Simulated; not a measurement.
# NaTi5Se8: ions taken out, part 2 of 4

This session takes NaTi5Se8 and sets out to relax the crystal and take Na out step by step and find the energy, voltage and change of the cell.

DFT r2SCAN, scalar-relativistic, plane waves, PAW. Earlier steps stand in the parts before.

### Step 3. The relaxation

input.yaml

```yaml
crystal:
  lattice:
    - [9.4832819826, -1.82027285, 0.0]
    - [9.4832819826, 1.82027285, 0.0]
    - [-2.3297150932, 0.0, 8.7355041956]
  atoms:
    - { symbol: Na, position: [0.5, 0.5, 0.5] }
    - { symbol: Ti, position: [0.0, 0.0, 0.0], spin: -0.79 }
    - { symbol: Ti, position: [0.65031994, 0.65031994, 0.98385351], spin: -0.6 }
    - { symbol: Ti, position: [0.70963363, 0.70963363, 0.35132394], spin: 0.78 }
    - { symbol: Ti, position: [0.29036637, 0.29036637, 0.64867606], spin: 0.78 }
    - { symbol: Ti, position: [0.34968006, 0.34968006, 0.01614649], spin: -0.6 }
    - { symbol: Se, position: [0.57451161, 0.57451161, 0.17129993] }
    - { symbol: Se, position: [0.08207483, 0.08207483, 0.80616727] }
    - { symbol: Se, position: [0.1602722, 0.1602722, 0.49617948] }
    - { symbol: Se, position: [0.23861494, 0.23861494, 0.15563711] }
    - { symbol: Se, position: [0.76138506, 0.76138506, 0.84436289] }
    - { symbol: Se, position: [0.8397278, 0.8397278, 0.50382052] }
    - { symbol: Se, position: [0.91792517, 0.91792517, 0.19383273] }
    - { symbol: Se, position: [0.42548839, 0.42548839, 0.82870007] }
basis:
  ecutwfc: 500
kpoints:
  mp_grid: { grid: [8, 8, 4] }
hamiltonian:
  xc: r2scan
scf:
  occupations: { method: gaussian, width: 0.1 }
output:
  forces: true
  stress: true
  eigenvalues: true
  populations: true
magnetization:
  spin_polarized: true
relax:
  adjacent_minimum: "off"
  f_tol: 0.02
  max_steps: 70
  cell: { stress_tol: 0.1 }
```

Started as:

```console
dft run input.yaml --threads 2 --pin off --max-ram 5120MiB --backend cpu --events-out ev --progress --plain --runs-dir out
```

The log of the run:

```text
Warning: RAYON_NUM_THREADS=2 ignored (pool sized by the plan → 2); use --threads N
basis.fft_grid_basis auto: the FFT boxes are laid along the combinations [[1, -1, 0], [0, 1, 0], [0, 0, 1]] of the cell's own vectors, 3.641, 9.656 and 9.041 Å long. The dense box has 27×72×72 points. Along the cell's own vectors, as sized, it would have 72×72×72, 2.67 times as many. Of the 4 symmetry operations that the crystal satisfies within crystal.symmetry.tolerance (time reversal apart; of a slab, those that keep its plane) the dense box along the cell's own vectors carries 4, and the one as laid loses 2 of those. basis.fft_grid_basis: typed keeps the cell's own vectors: state it where this run's energies or levels are differenced outside the engine with another run's, or held beside a run that keeps those vectors.
Engine: dft, x86_64-unknown-linux-gnu
Pseudopotentials: kind: paw
Pseudopotential: Na, paw, valence charge 9, recommended cutoff 500 eV (meta_gga), Na.paw
Pseudopotential: Ti, paw, valence charge 12, recommended cutoff 500 eV (meta_gga), Ti.paw
Pseudopotential: Se, paw, valence charge 16, recommended cutoff 500 eV (meta_gga), Se.paw
Functional definition: r2SCAN
  parameter k0 = 0.174
  parameter k1 = 0.065
  parameter a1 = 4.9479
  exchange = r2scan_x(k0 = k0, k1 = k1, a1 = a1)
  correlation = r2scan_c
Crystal: 14 atoms, lattice volume = 301.587 Å³
Basis set: ecut = 500 eV, 7657 PW (Γ), FFT grids on a1−a2, a2, a3, exchange–correlation on 108×288×288 points (64 copies of the dense FFT grid, shifted against one another)
Bands: 121, of which v1, the nominal top of the filled ones, is band 99 counted from 1 (98 counted from 0)
Symmetry: 4 space group operations
Space group: C2/m (ITA 12), of the structure as read, at distance tolerance 6.7e-5 Å
Magnetic group: BNS 12.58 (UNI 65), of the structure as read, at distance tolerance 6.7e-5 Å
k-points: 78 of 256
Non-local potential: Na, projectors of the file, l = 0: 3, l = 1: 2, l = 2: 1
Non-local potential: Ti, projectors of the file, l = 0: 3, l = 1: 2, l = 2: 3, l = 3: 1
Non-local potential: Se, projectors of the file, l = 0: 2, l = 1: 2, l = 2: 3, l = 3: 1
PAW form: soft (Blöchl's): semilocal exchange-correlation on the pseudo side does not see the compensation charge
PAW frozen core: Na, regenerated for the run's functional (the file was generated under x = pbe(κ = 0.804, μ = 0.2195149727645171), c = pbe(β = 0.06672455060314922))
PAW frozen core: Ti, regenerated for the run's functional (the file was generated under x = pbe(κ = 0.804, μ = 0.2195149727645171), c = pbe(β = 0.06672455060314922))
PAW frozen core: Se, regenerated for the run's functional (the file was generated under x = pbe(κ = 0.804, μ = 0.2195149727645171), c = pbe(β = 0.06672455060314922))
PAW one-centre angular grid: Na, 302 points (default); XC on 339 of its mesh's 2595 points in the sphere
PAW one-centre angular grid: Ti, 590 points (default); XC on 160 Gauss nodes
PAW one-centre angular grid: Se, 590 points (default); XC on 160 Gauss nodes
Initial density: superposition of atomic densities (chi_scale 0.1, normalization cell, long waves kept (reshape's long-wave potential 0.06 eV rms))
Starting moments: Σ|m| = 3.55 μB on 5 of 14 sites
Initial wavefunctions: pseudopotential atomic-orbital guess
Functional: x = r2scan, c = r2scan; τ floored in thin density (d = 2e-4 eV/Å³)
SCF iter   1: F=—  HF=-57855.669531 eV  |F-HF|=—  |Δ(HF+E_count)|=         —  Δρ=2.83e-2 (↑2.83e-2 ↓2.79e-2)  dr2=2.06e1  dr2_τ=5.77e-2  dr2_m=5.38e-2  M=-0.278 μB ∫|m|=3.735 μB  β_m=0.85  ethr=3.10e-3  ⟨swp⟩=5.6  Hψ=71280  notcnv=0
Mixer restart at iter 1: flushing history
preconditioner: auto → Kerker (q_TF=auto, 2.541 Å⁻¹)  [metal: Δε(μ)=0.003 eV  Ē_g=7.366 eV  σ=0.100 eV  W_gap=0.02  n_scr=84 (ndim 8)  ℏωp=17.8 eV  f_vac=0.036  D(μ)=10.01/eV (n_scr^D=84)]
spin=Collinear: Kerker preconditioning applied to the charge; magnetization (m = ρ↑ − ρ↓) channel mixes plain (no charge-response kernel on spin).
SCF iter   2: F=—  HF=-57856.126089 eV  |F-HF|=—  |Δ(HF+E_count)|=   4.57e-1  Δρ=2.00e-2 (↑2.00e-2 ↓1.97e-2)  dr2=1.21e1  dr2_τ=1.69e-2  dr2_m=2.00e-2  M=-0.271 μB ∫|m|=4.044 μB  β_m=0.30  ethr=3.10e-3  ⟨swp⟩=2.0  Hψ=24817  notcnv=0  defer=1944  κ⁻¹=1.0e0(r=1)
SCF iter   3: F=—  HF=-57854.117536 eV  |F-HF|=—  |Δ(HF+E_count)|=    2.01e0  Δρ=9.15e-3 (↑9.05e-3 ↓9.15e-3)  dr2=1.80e0  dr2_τ=7.28e-3  dr2_m=3.98e-2  M=-0.276 μB ∫|m|=4.651 μB  β_m=0.30  ethr=3.10e-3  ⟨swp⟩=3.0  Hψ=36382  notcnv=0  defer=1944  κ⁻¹=1.1e-2(r=2)
SCF iter   4: F=—  HF=-57854.043960 eV  |F-HF|=—  |Δ(HF+E_count)|=   7.36e-2  Δρ=7.51e-3 (↑7.39e-3 ↓7.51e-3)  dr2=7.66e-1  dr2_τ=6.87e-3  dr2_m=3.81e-2  M=-0.272 μB ∫|m|=4.761 μB  β_m=1.00  ethr=9.15e-4  ⟨swp⟩=2.2  Hψ=24029  notcnv=0  defer=2098  κ⁻¹=7.9e-3(r=3)
SCF iter   5: F=—  HF=-57854.596856 eV  |F-HF|=—  |Δ(HF+E_count)|=   5.53e-1  Δρ=2.99e-3 (↑2.93e-3 ↓2.99e-3)  dr2=1.39e-1  dr2_τ=1.00e-3  dr2_m=7.94e-4  M=-0.236 μB ∫|m|=4.701 μB  β_m=1.00  ethr=3.89e-4  ⟨swp⟩=2.2  Hψ=35706  notcnv=0  defer=2098  κ⁻¹=9.6e-4(r=4)
SCF iter   6: F=—  HF=-57854.565262 eV  |F-HF|=—  |Δ(HF+E_count)|=         —  Δρ=2.14e-3 (↑2.09e-3 ↓2.14e-3)  dr2=7.60e-2  dr2_τ=4.74e-4  dr2_m=7.40e-4  M=-0.195 μB ∫|m|=4.659 μB  β_m=1.00  ethr=7.05e-5  ⟨swp⟩=2.0  Hψ=29117  notcnv=0  defer=2086
Mixer restart at iter 6: flushing history
SCF iter   7: F=—  HF=-57854.566109 eV  |F-HF|=—  |Δ(HF+E_count)|=   8.48e-4  Δρ=1.58e-3 (↑1.55e-3 ↓1.58e-3)  dr2=6.01e-2  dr2_τ=2.31e-4  dr2_m=7.91e-5  M=-0.189 μB ∫|m|=4.663 μB  β_m=1.00  ethr=3.86e-5  ⟨swp⟩=2.0  Hψ=20055  notcnv=0  defer=2086  κ⁻¹=1.0e0(r=1)
SCF iter   8: F=—  HF=-57854.569746 eV  |F-HF|=—  |Δ(HF+E_count)|=   3.64e-3  Δρ=7.46e-4 (↑6.82e-4 ↓7.46e-4)  dr2=3.87e-2  dr2_τ=3.22e-5  dr2_m=1.67e-4  M=-0.190 μB ∫|m|=4.696 μB  β_m=1.00  ethr=3.05e-5  ⟨swp⟩=2.0  Hψ=28302  notcnv=0  defer=2086  κ⁻¹=1.3e-2(r=2)
SCF iter   9: F=—  HF=-57854.569169 eV  |F-HF|=—  |Δ(HF+E_count)|=   5.77e-4  Δρ=5.05e-4 (↑4.96e-4 ↓5.05e-4)  dr2=2.77e-2  dr2_τ=1.14e-5  dr2_m=1.42e-5  M=-0.216 μB ∫|m|=4.735 μB  β_m=1.00  ethr=1.96e-5  ⟨swp⟩=1.0  Hψ=18876  notcnv=0  defer=2086  κ⁻¹=5.4e-3(r=3)
SCF iter  10: F=—  HF=-57854.563968 eV  |F-HF|=—  |Δ(HF+E_count)|=   5.20e-3  Δρ=5.83e-4 (↑5.83e-4 ↓5.76e-4)  dr2=7.78e-3  dr2_τ=5.40e-5  dr2_m=4.57e-4  M=-0.237 μB ∫|m|=4.757 μB  β_m=1.00  ethr=1.40e-5  ⟨swp⟩=2.0  Hψ=25102  notcnv=0  defer=2086  κ⁻¹=4.1e-3(r=4)
SCF iter  11: F=—  HF=-57854.561440 eV  |F-HF|=—  |Δ(HF+E_count)|=   2.53e-3  Δρ=6.59e-4 (↑4.07e-4 ↓6.59e-4)  dr2=2.95e-3  dr2_τ=3.90e-5  dr2_m=2.28e-4  M=-0.214 μB ∫|m|=4.735 μB  β_m=1.00  ethr=3.95e-6  ⟨swp⟩=2.0  Hψ=25008  notcnv=0  defer=2086  κ⁻¹=2.7e-3(r=5)
SCF iter  12: F=—  HF=-57854.564141 eV  |F-HF|=—  |Δ(HF+E_count)|=   2.70e-3  Δρ=3.74e-4 (↑2.19e-4 ↓3.74e-4)  dr2=1.53e-3  dr2_τ=1.15e-5  dr2_m=7.44e-5  M=-0.187 μB ∫|m|=4.714 μB  β_m=1.00  ethr=1.50e-6  ⟨swp⟩=2.0  Hψ=34268  notcnv=0  defer=2086  κ⁻¹=8.5e-4(r=6)
SCF iter  13: F=—  HF=-57854.564506 eV  |F-HF|=—  |Δ(HF+E_count)|=   3.65e-4  Δρ=1.82e-4 (↑1.71e-4 ↓1.82e-4)  dr2=7.04e-4  dr2_τ=3.19e-6  dr2_m=6.31e-6  M=-0.181 μB ∫|m|=4.709 μB  β_m=1.00  ethr=7.76e-7  ⟨swp⟩=2.0  Hψ=33843  notcnv=0  defer=2086  κ⁻¹=8.4e-4(r=7)
SCF iter  14: F=—  HF=-57854.564492 eV  |F-HF|=—  |Δ(HF+E_count)|=   1.47e-5  Δρ=1.24e-4 (↑1.04e-4 ↓1.24e-4)  dr2=3.34e-4  dr2_τ=1.26e-6  dr2_m=5.05e-6  M=-0.181 μB ∫|m|=4.702 μB  β_m=1.00  ethr=3.57e-7  ⟨swp⟩=2.0  Hψ=33737  notcnv=0  defer=2086  κ⁻¹=4.9e-4(r=8)
SCF iter  15: F=—  HF=-57854.564451 eV  |F-HF|=—  |Δ(HF+E_count)|=   4.08e-5  Δρ=1.23e-4 (↑7.75e-5 ↓1.23e-4)  dr2=1.45e-4  dr2_τ=1.32e-6  dr2_m=6.50e-6  M=-0.182 μB ∫|m|=4.697 μB  β_m=1.00  ethr=1.70e-7  ⟨swp⟩=2.0  Hψ=33596  notcnv=0  defer=2086  κ⁻¹=3.6e-4(r=8)
SCF iter  16: F=—  HF=-57854.564475 eV  |F-HF|=—  |Δ(HF+E_count)|=   2.44e-5  Δρ=6.51e-5 (↑5.49e-5 ↓6.51e-5)  dr2=5.16e-5  dr2_τ=4.11e-7  dr2_m=1.19e-6  M=-0.185 μB ∫|m|=4.702 μB  β_m=1.00  ethr=7.35e-8  ⟨swp⟩=2.0  Hψ=33863  notcnv=0  defer=2086  κ⁻¹=1.3e-4(r=8)
SCF iter  17: F=—  HF=-57854.564497 eV  |F-HF|=—  |Δ(HF+E_count)|=   2.17e-5  Δρ=3.97e-5 (↑3.70e-5 ↓3.97e-5)  dr2=1.99e-5  dr2_τ=1.36e-7  dr2_m=5.02e-7  M=-0.186 μB ∫|m|=4.706 μB  β_m=1.00  ethr=2.62e-8  ⟨swp⟩=2.0  Hψ=33455  notcnv=0  defer=2086  κ⁻¹=2.4e-4(r=8)
SCF iter  18: F=—  HF=-57854.564505 eV  |F-HF|=—  |Δ(HF+E_count)|=   8.31e-6  Δρ=2.53e-5 (↑2.13e-5 ↓2.53e-5)  dr2=6.06e-6  dr2_τ=4.52e-8  dr2_m=4.15e-7  M=-0.186 μB ∫|m|=4.707 μB  β_m=1.00  ethr=1.01e-8  ⟨swp⟩=2.0  Hψ=27085  notcnv=0  defer=2086  κ⁻¹=1.5e-4(r=8)
SCF iter  19: F=—  HF=-57854.564508 eV  |F-HF|=—  |Δ(HF+E_count)|=   2.44e-6  Δρ=1.16e-5 (↑1.16e-5 ↓1.16e-5)  dr2=2.12e-6  dr2_τ=9.99e-9  dr2_m=2.72e-8  M=-0.185 μB ∫|m|=4.706 μB  β_m=1.00  ethr=3.07e-9  ⟨swp⟩=2.0  Hψ=34163  notcnv=0  defer=2086  κ⁻¹=4.5e-4(r=8)
SCF iter  20: F=—  HF=-57854.564508 eV  |F-HF|=—  |Δ(HF+E_count)|=   4.70e-7  Δρ=7.85e-6 (↑7.85e-6 ↓7.35e-6)  dr2=1.05e-6  dr2_τ=3.49e-9  dr2_m=1.49e-8  M=-0.184 μB ∫|m|=4.705 μB  β_m=1.00  ethr=1.08e-9  ⟨swp⟩=2.0  Hψ=33828  notcnv=0  defer=2086  κ⁻¹=9.8e-5(r=8)
SCF iter  21: F=—  HF=-57854.564508 eV  |F-HF|=—  |Δ(HF+E_count)|=   3.10e-8  Δρ=5.98e-6 (↑5.32e-6 ↓5.98e-6)  dr2=4.56e-7  dr2_τ=3.19e-9  dr2_m=1.08e-8  M=-0.183 μB ∫|m|=4.704 μB  β_m=1.00  ethr=5.32e-10  ⟨swp⟩=2.0  Hψ=34167  notcnv=0  defer=2086  κ⁻¹=8.5e-5(r=8)
SCF iter  22: F=—  HF=-57854.564508 eV  |F-HF|=—  |Δ(HF+E_count)|=   1.43e-7  Δρ=4.50e-6 (↑3.78e-6 ↓4.50e-6)  dr2=2.13e-7  dr2_τ=1.97e-9  dr2_m=1.68e-8  M=-0.184 μB ∫|m|=4.705 μB  β_m=1.00  ethr=2.32e-10  ⟨swp⟩=2.0  Hψ=33818  notcnv=0  defer=2086  κ⁻¹=6.4e-5(r=8)
SCF iter  23: F=—  HF=-57854.564508 eV  |F-HF|=—  |Δ(HF+E_count)|=   1.58e-7  Δρ=2.80e-6 (↑2.80e-6 ↓2.32e-6)  dr2=1.18e-7  dr2_τ=6.95e-10  dr2_m=3.57e-9  M=-0.184 μB ∫|m|=4.705 μB  β_m=1.00  ethr=1.08e-10  ⟨swp⟩=2.0  Hψ=33891  notcnv=0  defer=2086  κ⁻¹=5.2e-5(r=8)
SCF iter  24: F=—  HF=-57854.564508 eV  |F-HF|=—  |Δ(HF+E_count)|=   2.39e-8  Δρ=1.76e-6 (↑1.76e-6 ↓1.42e-6)  dr2=5.80e-8  dr2_τ=1.98e-10  dr2_m=6.24e-10  M=-0.184 μB ∫|m|=4.705 μB  β_m=1.00  ethr=6.01e-11  ⟨swp⟩=2.0  Hψ=33835  notcnv=0  defer=2086  κ⁻¹=2.8e-4(r=8)
SCF iter  25: F=-57854.564508 eV  HF=-57854.564508 eV  |F-HF|=1.61e-8  |Δ(HF+E_count)|=   3.02e-9  Δρ=1.50e-6 (↑1.26e-6 ↓1.50e-6)  dr2=3.18e-8  dr2_τ=1.34e-10  dr2_m=9.74e-10  M=-0.184 μB ∫|m|=4.705 μB  ethr=2.95e-11  ⟨swp⟩=8.6  Hψ=74816  notcnv=0
SCF 1 converged in 25 iterations: F = -57854.564508 eV  dr2 = 3.18e-8
relax step   1: F+E_penalty+E_count = -57854.56450843 eV  Δ(F+E_penalty+E_count) = +0.000e0 eV  max|allowed force component| = 4.420e-2 eV/Å  Δτ_max = 0.0000 Å  P = -0.172 GPa  Ω = 301.587 Å³  (25 SCF iters, dr2 threshold 1.00e-7 eV, accepted)
[... 22 lines left out ...]
relax step   2: F+E_penalty+E_count = -57854.56552892 eV  Δ(F+E_penalty+E_count) = -1.020e-3 eV  max|allowed force component| = 2.870e-2 eV/Å  Δτ_max = 0.0113 Å  P = +0.041 GPa  Ω = 300.869 Å³  energy of the carried Pulay correction = +1.541e-4 eV  (13 SCF iters, dr2 threshold 1.58e-7 eV, accepted)
[... 33 lines left out ...]
relax step   4: F+E_penalty+E_count = -57854.56575940 eV  Δ(F+E_penalty+E_count) = +1.598e-4 eV  max|allowed force component| = 1.047e-2 eV/Å  Δτ_max = 0.0000 Å  P = +0.013 GPa  Ω = 300.842 Å³  stress off target by 2.35e-2 GPa  SCF on the basis re-selected at this cell (its energy is not comparable with the rows above)  (9 SCF iters)
[... 1 line left out ...]
SCF converged after 9 iterations
Stability not checked: this state was not tested for a lower state beside it, because the mixer in use, unlike msr1, does not test its closes by its own steps (another_mixer; see scf.mixing.algorithm and scf.lower_state_search)
Magnetization: -0.1198 μB (98.4401 up, 98.5599 down)
Absolute magnetization: 4.6609 μB (∫|ρ↑−ρ↓|, with the PAW one-centre terms)
Spin contamination: 1.8552 ħ² per cell (⟨S²⟩ above its minimum at these occupations)
Per-site moments (μB) at R_I (Å): [(-0.0005102209296353651, 1.3771247071379489), (-0.666203373569008, 1.0570660031841066), (-0.49764516718815993, 1.0251793504047861), (0.7501715092199748, 1.0281713889936919), (0.7501715092199753, 1.0281713889936914), (-0.49764516718816, 1.0251793504047866), (0.025191102187059215, 1.0251793504047861), (0.03586217224552203, 1.049980521959038), (-0.039311427939763575, 1.0281713889936914), (0.003181637087411982, 1.105319514139481), (0.0031816370874116606, 1.1053195141394803), (-0.03931142793976329, 1.0281713889936919), (0.035862172245522066, 1.0499805219590383), (0.025191102187059083, 1.0251793504047866)]
Free energy (F): -57854.565759 eV
Harris-Foulkes:  -57854.565759 eV  (|F-HF|=3.20e-10)
Internal energy: -57854.538462 eV  (E = F + TS)
E sigma→0 (E₀):  -57854.552110 eV
Entropy (-TS):   -0.027298 eV (-1.950 meV/atom)
Fermi energy:    10.026253 eV
--- Per-component energies (eV) ---
  E_band       = -4253.286656
  E_kinetic    = 2441.701353
  E_local      = -26885.672206  (includes V_loc(G=0)·N_el)
  E_nonlocal   = -4610.759201
  E_hartree    = 12789.707226
  E_xc         = -1296.298164
  E_vxc        = -1575.708393  (∫ρ·V_xc dr)
  E_paw        = -20949.881949  (= ΣΔE_a)
  E_vpaw       = 705.871798  (= ΣTr[D̂ρ^β])
  E_aug_tail   = -0.001208  (compensation charges beyond the density's cutoff)
  E_vtau       = 91.867520  (kinetic-family band-sum trace: ∫τ·v_τ [+ j·A + Jᵃ·Aᵃ] dr)
  E_ewald      = -19327.922599
  E_core_change = -15.411715  (= ΣΔE_core)
  E_smearing   = -0.027298  (= −TS)
  E_closure    = -0.000000  (closes the sum)
  Σ components = -57854.565759   (vs F -57854.565759, Δ=0.00e0)
--- Forces (eV/Å), atoms counted from 1 ---
  atom   1  Na     0.00000000     0.00000000     0.00000000
  atom   2  Ti     0.00000000     0.00000000    -0.00000000
  atom   3  Ti    -0.01046637     0.00000000     0.00112254
  atom   4  Ti     0.00423495    -0.00000000    -0.00088789
  atom   5  Ti    -0.00423495     0.00000000     0.00088789
  atom   6  Ti     0.01046637    -0.00000000    -0.00112254
  atom   7  Se     0.00411755     0.00000000    -0.00623153
  atom   8  Se     0.00341206     0.00000000    -0.00053624
  atom   9  Se    -0.00898482    -0.00000000     0.00198491
  atom  10  Se     0.00423418     0.00000000    -0.00163129
  atom  11  Se    -0.00423418    -0.00000000     0.00163129
  atom  12  Se     0.00898482     0.00000000    -0.00198491
  atom  13  Se    -0.00341206    -0.00000000     0.00053624
  atom  14  Se    -0.00411755    -0.00000000     0.00623153
  max |Σ_I F_I| component: 1.73e-18 eV/Å
--- Stress (GPa, compression-positive) ---
        0.006793      -0.000000      -0.006512
       -0.000000       0.023454       0.000000
       -0.006511       0.000000       0.007869
  P = ⅓ Tr σ = 0.0127 GPa (0.127 kbar)
--- Band table (eV; the first three rows and the last of 156) ---
[... 4 lines left out ...]
--- Relaxed structure (3 steps of the walk, 3 accepted, 1 SCFs on fresh bases) ---
  F+E_penalty+E_count = -57854.56575940 eV   max|allowed force component| = 1.047e-2 eV/Å   (the final SCF, on the basis selected at the relaxed cell)
  cell:  # Å, volume = 300.8420 Å³
    - [9.470997728710902, -1.81605562017988, -0.004581818344707228]
    - [9.470997728710902, 1.81605562017988, -0.004581818344707228]
    - [-2.3309178077982224, 0.0, 8.74660550586046]
  atoms:
    - { symbol: Na, position: [0.4999999999999999, 0.4999999999999999, 0.5] }
    - { symbol: Ti, position: [-4.192418735627368e-21, -4.192418735627368e-21, -3.080697596698734e-20] }
    - { symbol: Ti, position: [0.6499231240551928, 0.6499231240551928, 0.9833943880235357] }
    - { symbol: Ti, position: [0.7097973941524847, 0.7097973941524847, 0.3516154694522752] }
    - { symbol: Ti, position: [0.2902026058475154, 0.2902026058475154, 0.6483845305477249] }
    - { symbol: Ti, position: [0.3500768759448071, 0.3500768759448071, 0.016605611976464107] }
    - { symbol: Se, position: [0.5746073735432327, 0.5746073735432327, 0.1712020745025492] }
    - { symbol: Se, position: [0.08176723346297735, 0.08176723346297735, 0.8057621978284268] }
    - { symbol: Se, position: [0.1602205156849697, 0.1602205156849697, 0.4959776916228074] }
    - { symbol: Se, position: [0.23848553793689842, 0.23848553793689842, 0.15497027960493567] }
    - { symbol: Se, position: [0.7615144620631015, 0.7615144620631015, 0.8450297203950643] }
    - { symbol: Se, position: [0.8397794843150304, 0.8397794843150304, 0.5040223083771926] }
    - { symbol: Se, position: [0.9182327665370226, 0.9182327665370226, 0.19423780217157308] }
    - { symbol: Se, position: [0.4253926264567673, 0.4253926264567673, 0.8287979254974508] }
--- Löwdin populations: 14 sites ---
  site symbol       q [e]    m [muB]
     0     Na      8.2903    -0.0011
     1     Ti     11.2963    -0.9076
     2     Ti     11.2421    -0.6803
     3     Ti     11.2748     1.0314
     4     Ti     11.2748     1.0314
     5     Ti     11.2421    -0.6803
     6     Se     16.4030     0.0514
     7     Se     16.5052     0.0662
     8     Se     16.4616    -0.0810
     9     Se     16.4964     0.0071
    10     Se     16.4964     0.0071
    11     Se     16.4616    -0.0810
    12     Se     16.5052     0.0662
    13     Se     16.4030     0.0514
  spilling = 0.003286 (of n_electrons = 197.000000)
```

Run time: 12 min. Hardware: 2 threads of AMD EPYC 9R45 (Zen 5), shared host; peak memory 4.4 GiB.

Step by step:

| step | energy from step 1 (eV/cell) | largest force component (eV/Å) | pressure (GPa) | volume (Å³) |
| --- | --- | --- | --- | --- |
| 1 | 0.0000 | 0.0442 | -0.17 | 301.59 |
| 2 | -0.0010 | 0.0287 | 0.04 | 300.87 |
| 3 | -0.0014 | 0.0105 | 0.01 | 300.84 |
| 4 | -0.0013 | 0.0105 | 0.01 | 300.84 |

Step 1 is the start. Step 4 repeats the geometry before it on a plane-wave basis chosen anew for that cell, so its energy need not be comparable with the rows above.

Lengths and angles in the start's conventional setting:

|  | before | after | change |
| --- | --- | --- | --- |
| a (Å) | 18.967 | 18.942 | -0.1 % |
| b (Å) | 3.641 | 3.632 | -0.2 % |
| c (Å) | 9.041 | 9.052 | +0.1 % |
| β (°) | 104.93 | 104.95 | 0.0 % |
| volume (Å³/atom) | 21.54 | 21.49 | -0.2 % |
| shortest distance (Å) | 2.489 | 2.485 | -0.1 % |
| space group (0.01 Å) | C2/m | C2/m | same |

The run keeps the 4 symmetry operations of the start, so it could not have lowered the symmetry.

Per atom:

```tsv
atom	moment in the atom's sphere (μB)	Löwdin electrons
Na1	0.00	8.29
Ti2	-0.67	11.30
Ti3	-0.50	11.24
Ti4	0.75	11.27
Ti5	0.75	11.27
Ti6	-0.50	11.24
Se7	0.03	16.40
Se8	0.04	16.51
Se9	-0.04	16.46
Se10	0.00	16.50
Se11	0.00	16.50
Se12	-0.04	16.46
Se13	0.04	16.51
Se14	0.03	16.40
```

The Löwdin counts miss 0.65 of the 197 electrons, which the atomic orbitals do not span, so they are no charges.

### Step 4. Case: all Na taken out

What is left holds 5 Ti, 8 Se; the cell stays neutral.

The cell holds 5 Ti, 8 Se: a = 9.644 Å, b = 9.644 Å, c = 9.052 Å, α = 104.68°, β = 104.68°, γ = 21.71°.

(Part 2 of 4 ends here.)
